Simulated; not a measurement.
# NaCl: response to strain

NaCl is deformed so: equal xx and yy strain of +2 %. What stress and forces result, by LAPW, PAW and all-electron datasets made for the crystal?

Computed with an electronic-structure code (DFT PBE, scalar-relativistic, unless a step's input says otherwise).

### 1 The structure to begin with

The structure is cubic, space group Pm-3m (No. 221). Conventional cell: a = 2.860 Å, b = 2.860 Å, c = 2.860 Å, α = 90.00°, β = 90.00°, γ = 90.00°. Around Na (site symmetry m-3m) lie 8 Cl at 2.48 Å. Cl (site symmetry m-3m) is surrounded by 8 Na at 2.48 Å.

As a file:

```
CELL_PARAMETERS angstrom
2.86000 0.00000 0.00000
0.00000 2.86000 0.00000
0.00000 0.00000 2.86000
ATOMIC_POSITIONS crystal
Na 0.00000 0.00000 0.00000
Cl 0.50000 0.50000 0.50000
```

Atoms are numbered in the order of the input: Na1, Cl2.

### 2 The deformed structure

Space group Pm-3m before, P4/mmm after.

### 3 Full-potential LAPW

input.yaml reads:

```yaml
crystal:
  lattice:
    - [2.9172, 0.0, 0.0]
    - [0.0, 2.9172, 0.0]
    - [0.0, 0.0, 2.86]
  atoms:
    - { symbol: Na, position: [0.0, 0.0, 0.0] }
    - { symbol: Cl, position: [0.5, 0.5, 0.5] }
kpoints:
  mp_grid: { grid: [8, 8, 8] }
  band_path:
    path:
      - [0.0, 0.0, 0.0]
      - [0.0, 0.5, 0.0]
      - [0.5, 0.5, 0.0]
      - [0.0, 0.0, 0.0]
      - [0.0, 0.0, 0.5]
      - [0.0, 0.5, 0.5]
      - [0.5, 0.5, 0.5]
      - [0.0, 0.0, 0.5]
      - [0.0, 0.5, 0.0]
    npoints: 5
scf:
  occupations: { method: fermi_dirac, width: 0.02 }
hamiltonian:
  xc: pbe
  pseudopotentials: { kind: all_electron, lapw: { basis_error: 0.00025 } }
output:
  forces: true
  stress: true
  eigenvalues: true
```

Run with:

```console
$ dft run input.yaml --threads 1 --pin off --max-ram 3072MiB --backend cpu --events-out ev --progress --plain --runs-dir out
```

What it wrote, cut to the lines that bear on the results:

```text
LAPW: plane waves up to 8.079 Å⁻¹, error target 2.5e-4 eV per atom; small_component_spin mean_spin; Na in spheres of 1.276 Å, 9 of its electrons in bands, Dirac shells []; Cl in spheres of 1.234 Å, 15 of its electrons in bands, Dirac shells []
[...]
Pseudopotentials: kind: all_electron
Pseudopotential: Na, LAPW, valence charge 9, Koelling and Harmon's equation, gaussian nucleus
Pseudopotential: Cl, LAPW, valence charge 15, Koelling and Harmon's equation, gaussian nucleus
Functional definition: PBE
[...]
Crystal: 2 atoms, lattice volume = 24.339 Å³
Basis set: ecut = 248.6540608689014 eV, 219 PW (Γ), exchange–correlation at level 2
Bands: 16, of which v1, the nominal top of the filled ones, is band 12 counted from 1 (11 counted from 0)
Symmetry: 16 space group operations
Space group: P4/mmm (ITA 123), of the structure as read, at distance tolerance 2.9e-5 Å
k-points: 75 of 512
[...]
SCF iter   1: F=—  HF=-16979.809380 eV  |F-HF|=—  |Δ(HF+E_count)|=         —  Δρ=3.51e-2  dr2=4.50e-1  ethr=1.87e-3  ⟨swp⟩=2.0  Hψ=8207  notcnv=0
[...]
the basis was enlarged: its passes take 2.2 MiB over the memory plan, 1 of 1 planned eigensolver slots
[...]
SCF iter   6: F=-16979.525698 eV  HF=-16979.525698 eV  |F-HF|=1.39e-7  |Δ(HF+E_count)|=   4.62e-6  Δρ=1.76e-5  dr2=3.97e-8  ethr=5.83e-9  ⟨swp⟩=3.0  Hψ=3654  notcnv=0
[...]
NSCF: frozen V_eff on 41 k-points
SCF converged after 6 iterations
Free energy (F): -16979.525698 eV
[...]
E sigma→0 (E₀):  -16979.525698 eV
Fermi energy:    12.298077 eV
[...]
--- Forces (eV/Å), atoms counted from 1 ---
  atom   1  Na     0.00000000     0.00000000     0.00000000
  atom   2  Cl     0.00000000     0.00000000     0.00000000
[...]
--- Stress (GPa, compression-positive) ---
       53.882094       0.000000       0.000000
        0.000000      53.882094       0.000000
        0.000000       0.000000      58.725259
  P = ⅓ Tr σ = 55.4965 GPa (554.965 kbar)
--- Band table (eV; the first three rows and the last of 75) ---
  k-point 0: bands = ["-234.9154", "-173.8019", "-173.8019", "-173.7950", "-40.7850", "-12.6451", "-12.6451", "-12.6320", "-6.6434", "8.6658", "8.6658", "9.0084", "16.6596", "16.7444", "17.2112", "26.7018"]
[...]
```

Wall time 5.4 s (1 thread of Intel Xeon 6975P-C (Granite Rapids), shared host); peak memory 0.35 GiB.

In short: pressure 55.50 GPa; gap 4.34 eV, direct at M.

### 4 PAW on the default files

input.yaml reads:

```yaml
crystal:
  lattice:
    - [2.9172, 0.0, 0.0]
    - [0.0, 2.9172, 0.0]
    - [0.0, 0.0, 2.86]
  atoms:
    - { symbol: Na, position: [0.0, 0.0, 0.0] }
    - { symbol: Cl, position: [0.5, 0.5, 0.5] }
kpoints:
  mp_grid: { grid: [8, 8, 8] }
scf:
  occupations: { method: fermi_dirac, width: 0.02 }
hamiltonian:
  xc: pbe
  pseudopotentials: { kind: paw }
output:
  forces: true
  stress: true
  eigenvalues: true
  efg: { contact_densities: true }
  write_density: true
  write_potential: true
  elf: true
  volumetric_format: npy
```

Run with:

```console
$ dft run input.yaml --threads 1 --pin off --max-ram 3072MiB --backend cpu --events-out ev --progress --plain --runs-dir out
```

What it wrote, cut to the lines that bear on the results:

```text
[...]
Pseudopotentials: kind: paw
Pseudopotential: Na, paw, valence charge 9, recommended cutoff 420 eV (normal)
Pseudopotential: Cl, paw, valence charge 7, recommended cutoff 420 eV (normal)
[... 1 set-up line as earlier in the session ...]
[...]
Crystal: 2 atoms, lattice volume = 24.339 Å³
Basis set: ecut = 420 eV, 461 PW (Γ), exchange–correlation on 40×40×40 points (8 copies of the dense FFT grid, shifted against one another)
Bands: 12, of which v1, the nominal top of the filled ones, is band 8 counted from 1 (7 counted from 0)
[... 2 set-up lines as earlier in the session ...]
k-points: 75 of 512
[...]
SCF iter   1: F=—  HF=-2567.334907 eV  |F-HF|=—  |Δ(HF+E_count)|=         —  Δρ=1.04e-3  dr2=1.93e-4  ethr=1.77e-3  ⟨swp⟩=6.8  Hψ=5685  notcnv=0
[...]
Fermi energy:    11.942729 eV
[...]
--- Forces (eV/Å), atoms counted from 1 ---
  atom   1  Na    -0.00000000    -0.00000000     0.00000000
  atom   2  Cl    -0.00000000     0.00000000     0.00000000
[...]
--- Stress (GPa, compression-positive) ---
       53.866036       0.000000       0.000000
        0.000000      53.866036       0.000000
        0.000000       0.000000      58.708486
  P = ⅓ Tr σ = 55.4802 GPa (554.802 kbar)
--- PAW observables at the nuclei: V_zz in 10²¹ V/m², potentials from the cell's mean, atoms counted from 1 ---
  atom   1  Na V_zz =    +0.120377   η = 0.0000   by run symmetry: allowed
            electrostatic potential = -982.544215 V   contact ρ = 5905.489103 e/Å³
  atom   2  Cl V_zz =    -1.120965   η = 0.0000   by run symmetry: allowed
            electrostatic potential = -1780.266336 V   contact ρ = 24092.615652 e/Å³
--- Band table (eV; the first three rows and the last of 75) ---
  k-point 0: bands = ["-41.1233", "-12.9808", "-12.9808", "-12.9680", "-6.9967", "8.3100", "8.3100", "8.6527", "16.3027", "16.3892", "16.8583", "26.3412"]
[...]
```

It took 1.7 s on 1 thread of Intel Xeon 6975P-C (Granite Rapids), shared host; peak memory 0.35 GiB.

Read from it: pressure 55.48 GPa; gap on the k mesh 4.34 eV; Vzz Na1 0.12 (η = 0.00), Cl2 -1.12 (η = 0.00) (10²¹ V/m²).

Density in a lattice plane of the grid's cell (edges 2.92 and 2.86 Å, at 0.000 of the third edge), which holds Na.

Values in e/Å³, 12 rows by 12 columns:
```
15.54 11.16  4.02  0.64  0.12  0.06  0.06  0.06  0.12  0.64  4.02 11.16
 6.19  4.17  1.37  0.29  0.10  0.08  0.08  0.08  0.10  0.29  1.37  4.17
 1.03  0.70  0.30  0.14  0.10  0.11  0.11  0.11  0.10  0.14  0.30  0.70
 0.15  0.13  0.10  0.10  0.12  0.14  0.15  0.14  0.12  0.10  0.10  0.13
 0.06  0.06  0.08  0.11  0.14  0.17  0.18  0.17  0.14  0.11  0.08  0.06
 0.05  0.06  0.08  0.11  0.15  0.18  0.19  0.18  0.15  0.11  0.08  0.06
 0.06  0.06  0.08  0.11  0.14  0.17  0.18  0.17  0.14  0.11  0.08  0.06
 0.15  0.13  0.10  0.10  0.12  0.14  0.15  0.14  0.12  0.10  0.10  0.13
 1.03  0.70  0.30  0.14  0.10  0.11  0.11  0.11  0.10  0.14  0.30  0.70
 6.19  4.17  1.37  0.29  0.10  0.08  0.08  0.08  0.10  0.29  1.37  4.17
15.54 11.16  4.02  0.64  0.12  0.06  0.06  0.06  0.12  0.64  4.02 11.16
20.78 15.36  5.89  0.92  0.13  0.06  0.05  0.06  0.13  0.92  5.89 15.36
```
Columns run along the first of these edges and rows up along the second, over one cell in 12 and 12 even steps from the bottom left corner. Atoms in the plane (fractional): Na at (0.00, 0.00).

ELF in the same plane.

Values, 12 rows by 12 columns:
```
0.33 0.47 0.57 0.32 0.02 0.02 0.02 0.02 0.02 0.32 0.57 0.47
0.57 0.57 0.45 0.15 0.02 0.04 0.05 0.04 0.02 0.15 0.45 0.57
0.44 0.35 0.15 0.04 0.04 0.07 0.08 0.07 0.04 0.04 0.15 0.35
0.06 0.03 0.02 0.04 0.07 0.09 0.10 0.09 0.07 0.04 0.02 0.03
0.01 0.02 0.03 0.07 0.09 0.10 0.10 0.10 0.09 0.07 0.03 0.02
0.01 0.02 0.05 0.08 0.10 0.10 0.10 0.10 0.10 0.08 0.05 0.02
0.01 0.02 0.03 0.07 0.09 0.10 0.10 0.10 0.09 0.07 0.03 0.02
0.06 0.03 0.02 0.04 0.07 0.09 0.10 0.09 0.07 0.04 0.02 0.03
0.44 0.35 0.15 0.04 0.04 0.07 0.08 0.07 0.04 0.04 0.15 0.35
0.57 0.57 0.45 0.15 0.02 0.04 0.05 0.04 0.02 0.15 0.45 0.57
0.33 0.47 0.57 0.32 0.02 0.02 0.02 0.02 0.02 0.32 0.57 0.47
0.14 0.34 0.57 0.41 0.04 0.01 0.01 0.01 0.04 0.41 0.57 0.34
```
Columns run along the first of these edges and rows up along the second, over one cell in 12 and 12 even steps from the bottom left corner. Atoms in the plane (fractional): Na at (0.00, 0.00).

Both are smooth fields of the valence electrons: close to the nuclei they are not physical.

Maxima of ELF outside the ion cores: 0.87 in the shell around Cl, 0.8 Å from Cl.

### 5 Datasets made for this crystal

Edit input.yaml of step 4 so:

```diff
@@ -14,3 +14,3 @@
   xc: pbe
-  pseudopotentials: { kind: paw }
+  pseudopotentials: { kind: all_electron, datasets: crystal }
 output:
@@ -20,5 +20 @@
   efg: { contact_densities: true }
-  write_density: true
-  write_potential: true
-  elf: true
-  volumetric_format: npy
```

Run with:

```console
$ dft run input.yaml --threads 1 --pin off --max-ram 3072MiB --backend cpu --events-out ev --progress --plain --runs-dir out
```

What it wrote, cut to the lines that bear on the results:

```text
[...]
[... 1 set-up line as earlier in the session ...]
Pseudopotential: Na, paw, valence charge 9, recommended cutoff 280 eV (normal), Koelling and Harmon's equation, gaussian nucleus
Pseudopotential: Cl, paw, valence charge 7, recommended cutoff 280 eV (normal), Koelling and Harmon's equation, gaussian nucleus
[... 1 set-up line as earlier in the session ...]
[...]
Crystal: 2 atoms, lattice volume = 24.339 Å³
Basis set: ecut = 280 eV, 251 PW (Γ), exchange–correlation on 32×32×32 points (8 copies of the dense FFT grid, shifted against one another)
Bands: 12, of which v1, the nominal top of the filled ones, is band 8 counted from 1 (7 counted from 0)
[... 2 set-up lines as earlier in the session ...]
k-points: 75 of 512
[...]
--- Forces (eV/Å), atoms counted from 1 ---
  atom   1  Na    -0.00000000     0.00000000     0.00000000
  atom   2  Cl     0.00000000     0.00000000     0.00000000
[...]
--- Stress (GPa, compression-positive) ---
       53.884420       0.000000       0.000000
        0.000000      53.884420       0.000000
        0.000000       0.000000      58.727296
  P = ⅓ Tr σ = 55.4987 GPa (554.987 kbar)
--- PAW observables at the nuclei: V_zz in 10²¹ V/m², potentials from the cell's mean, atoms counted from 1 ---
  atom   1  Na V_zz =    +0.124441   η = 0.0000   by run symmetry: allowed
            electrostatic potential = -982.416815 V   contact ρ = 5908.310840 e/Å³
  atom   2  Cl V_zz =    -1.108524   η = 0.0000   by run symmetry: allowed
            electrostatic potential = -1779.959208 V   contact ρ = 24117.474278 e/Å³
--- Band table (eV; the first three rows and the last of 75) ---
  k-point 0: bands = ["-40.7848", "-12.6449", "-12.6449", "-12.6319", "-6.6433", "8.6659", "8.6659", "9.0085", "16.6599", "16.7447"]
[...]
```

Wall time 3.7 s (1 thread of Intel Xeon 6975P-C (Granite Rapids), shared host); peak memory 0.45 GiB.

Result: pressure 55.50 GPa; gap on the k mesh 4.34 eV; Vzz Na1 0.12 (η = 0.00), Cl2 -1.11 (η = 0.00) (10²¹ V/m²).

### 6 Stress and forces compared

Stress (GPa, compression positive):

```
          method     xx     yy     zz    yz    xz    xy
            LAPW  53.88  53.88  58.73  0.00  0.00  0.00
             PAW  53.87  53.87  58.71  0.00  0.00  0.00
crystal datasets  53.88  53.88  58.73  0.00  0.00  0.00
```

| method | pressure (GPa) | gap on the k mesh (eV) | Vzz Na1 (10²¹ V/m²) | Vzz Cl2 (10²¹ V/m²) | SCF cycles, all passes |
| --- | --- | --- | --- | --- | --- |
| LAPW | 55.50 | 4.34 | – | – | 6 |
| PAW | 55.48 | 4.34 | 0.12 | -1.12 | 7 |
| crystal datasets | 55.50 | 4.34 | 0.12 | -1.11 | 8 |

### 7 Outcome

| quantity | value |
| --- | --- |
| pressure | LAPW 55.50, PAW 55.48, crystal datasets 55.50 GPa |
| largest shear or deviatoric stress (LAPW) | 3.23 GPa |

The largest part of the stress beyond the pressure is 3.23 GPa in size, in the zz component; the atoms are carried along and not relaxed. No run of the undeformed cell stands beside it, so the pressure holds what the given cell had before the change. PAW: stress within 0.02 GPa of LAPW. Crystal datasets: stress within 0.01 GPa of LAPW.
